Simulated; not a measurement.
# CsH (Fm-3m): calculation of the elastic constants

What are the elastic constants of CsH (Fm-3m), and is the cell stable? A script is to give a calculation of the elastic constants; the system is CsH (Fm-3m).

Program: an electronic-structure code, driven from Python. Level of theory: DFT PBE, plane waves, PAW. These are calculated values, not measurements.

## Step 1: The structure

It takes space group Fm-3m (No. 225, cubic). The conventional cell has a = 6.376 Å, b = 6.376 Å, c = 6.376 Å, α = 90.00°, β = 90.00°, γ = 90.00°. Cs (site symmetry m-3m) has 6 H at 3.19 Å as nearest neighbours. H (site symmetry m-3m) has 6 Cs at 3.19 Å as nearest neighbours.

No structure file is read: the coordinates are typed or built in the script.

## Step 2: The code

elastic_csh.py reads:

```python
"""Elastic constants of CsH."""

from dataclasses import replace
import warnings

import dft as az
import numpy as np

warnings.simplefilter("ignore", az.DeckWarning)

xtal = (
    az.Lattice.of((0.0, 3.188, 3.188), (3.188, 0.0, 3.188), (3.188, 3.188, 0.0))
    .atom("Cs", (0.0, 0.0, 0.0))
    .atom("H", (0.5, 0.5, 0.5))
)

setup = (
    xtal.calculation()
    .basis(16 * az.Ha)
    .scf(tolerance=1e-07)
    .occupations("Fixed")
    .kpoints(6, 6, 6)
)
# first bring the cell to zero stress
rest = setup.relax(cell=True).run().lattice
relaxed = az.Crystal(lattice=az.Lattice.of(rest.cell_ang))
for site in rest.sites:
    relaxed = relaxed.atom(site.symbol, site.position_frac)
setup = replace(setup, crystal=relaxed)
print("relaxed volume {:.3f} A^3".format(abs(np.linalg.det(rest.cell_ang))))
out = setup.elastic("relaxed_ion", amplitude=0.005).run()
elastic = out.elastic

C = np.asarray(elastic.c_gpa)
for i in range(6):
    for j in range(i, 6):
        if abs(C[i, j]) > 0.05:
            print(f"C{i + 1}{j + 1} = {C[i, j]:.1f} GPa")
print("smallest eigenvalue of C:", round(elastic.stability.min_eigenvalue_gpa, 1), "GPa; stable:", elastic.stability.stable)
# averaged moduli need a positive definite tensor
if elastic.stability.min_eigenvalue_gpa > 0:
    for name, value in elastic.moduli.to_plain().items():
        print(f"{name:14s} {value:9.3f}")
```

## Step 3: What the engine is handed

The package turns the script's settings into the engine's input (first run):

```yaml
crystal:
  lattice:
    - [0.0, 3.188, 3.188]
    - [3.188, 0.0, 3.188]
    - [3.188, 3.188, 0.0]
  atoms:
    - { symbol: Cs, position: [0.0, 0.0, 0.0] }
    - { symbol: H, position: [0.5, 0.5, 0.5] }
basis:
  ecutwfc: 435.382179935808
kpoints:
  mp_grid:
    grid: [6, 6, 6]
scf:
  convergence:
    dr2_threshold: 1.0e-07
  occupations:
    method: fixed
relax:
  cell: {}
```

## Step 4: Launch

Run with:

```
$ python elastic_csh.py
```

Standard output:

```text
relaxed volume 66.560 A^3
C11 = 20.9 GPa
C12 = 3.2 GPa
C13 = 3.2 GPa
C22 = 20.9 GPa
C23 = 3.2 GPa
C33 = 20.9 GPa
C44 = 5.8 GPa
C55 = 5.8 GPa
C66 = 5.8 GPa
smallest eigenvalue of C: 5.8 GPa; stable: True
k_voigt_gpa        9.090
k_reuss_gpa        9.090
k_hill_gpa         9.090
g_voigt_gpa        6.986
g_reuss_gpa        6.685
g_hill_gpa         6.836
youngs_gpa        16.397
poisson            0.199
```

Wall time 11 s (1 thread of Arm Neoverse V2, shared host); peak memory 0.43 GiB.

## Step 5: What changed from run to run

The engine's inputs for the other runs:

Run 2, against run 1:

```diff
@@ -3,3 +3,3 @@
-    - [0.0, 3.188, 3.188]
-    - [3.188, 0.0, 3.188]
-    - [3.188, 3.188, 0.0]
+    - [-2.6909933548729836e-34, 3.2165867642237305, 3.2165867642237305]
+    - [3.2165867642237305, -2.6750852620146327e-34, 3.2165867642237305]
+    - [3.2165867642237305, 3.2165867642237305, 2.3883061929753254e-35]
@@ -7 +7 @@
-    - { symbol: Cs, position: [0.0, 0.0, 0.0] }
+    - { symbol: Cs, position: [6.292901585253973e-37, -1.1799190472458956e-37, -8.259433330738442e-37] }
@@ -19,2 +19,3 @@
-relax:
-  cell: {}
+elastic:
+  mode: relaxed_ion
+  amplitude: 0.005
```

Lines on the test bed's own set-up are left out of the output.

A comment line of the script is reworded here; the code is as run.

## Step 6: What each run gave

One row for each of the 2 runs:

| run | kind of run | energy from run 2 (meV/atom) | final volume (Å³/atom) | gap on the mesh (eV) | SCF cycles in all | CPU time (s) |
| --- | --- | --- | --- | --- | --- | --- |
| 1 | relaxation | 0.00 | 33.28 | 2.36 | 16 | 2.2 |
| 2 | elastic constants | 0.00 | 33.28 | 2.36 | 25 | 8.1 |

## Step 7: Path of the relaxation of run 1

The steps of the relaxation:

```
step  energy from step 1 (eV/cell)  largest force component (eV/Å)  pressure (GPa)  volume (Å³)
   1                        0.0000                          0.0000            0.26        64.80
   2                       -0.0009                          0.0000            0.14        65.65
   3                       -0.0012                          0.0000            0.00        66.56
   4                       -0.0015                          0.0000            0.01        66.56
```

Step 1 is the start. Step 4 repeats the geometry before it on a plane-wave basis chosen anew for that cell, so its energy need not be comparable with the rows above.

Lengths and angles in the start's conventional setting:

|  | before | after | change |
| --- | --- | --- | --- |
| a (Å) | 6.376 | 6.433 | +0.9 % |
| b (Å) | 6.376 | 6.433 | +0.9 % |
| c (Å) | 6.376 | 6.433 | +0.9 % |
| volume (Å³/atom) | 32.40 | 33.28 | +2.7 % |
| shortest distance (Å) | 3.188 | 3.217 | +0.9 % |
| space group (0.01 Å) | Fm-3m | Fm-3m | same |

Forces and stress were held to the start's 48 operations: a distortion of lower symmetry was not tested.

## Step 8: Elastic constants

C in GPa, Voigt order xx yy zz yz xz xy:

```
20.9  3.2  3.2  0.0  0.0  0.0
 3.2 20.9  3.2  0.0  0.0  0.0
 3.2  3.2 20.9  0.0  0.0  0.0
 0.0  0.0  0.0  5.8  0.0  0.0
 0.0  0.0  0.0  0.0  5.8  0.0
 0.0  0.0  0.0  0.0  0.0  5.8
```

Its eigenvalues (GPa): 5.8, 5.8, 5.8, 17.7, 17.7, 27.3.

## Step 9: What came out

| quantity | value |
| --- | --- |
| runs compared | 2 |
| moves of the relaxation of run 1 | 2 |
| energy gained in run 1 (ahead of the last change of basis) | 0.6 meV/atom |
| last largest force component of run 1 | 0.0000 eV/Å |
| relaxed conventional cell of run 1 | a = 6.433 Å, b = 6.433 Å, c = 6.433 Å, α = 90.00°, β = 90.00°, γ = 90.00° |
| space group at the end of run 1 | Fm-3m |
| bulk modulus (Hill) | 9.1 GPa |
| shear modulus (Hill) | 6.8 GPa |
| least eigenvalue of C | 5.8 GPa |

In run 1, the volume grew by 2.7 % over 2 moves, and the space group stayed Fm-3m. C is positive definite: mechanically stable against homogeneous strain. The ratio K/G is 1.33, on the brittle side of Pugh's 1.75. A positive definite tensor excludes instabilities under uniform strain alone; phonons elsewhere in the zone can still be imaginary. The program warned that this SCF threshold is loose for forces or stresses. No functional is typed, so the default, PBE, holds. The constants belong to the cell that was strained; where it wasn't relaxed first it may be under stress.
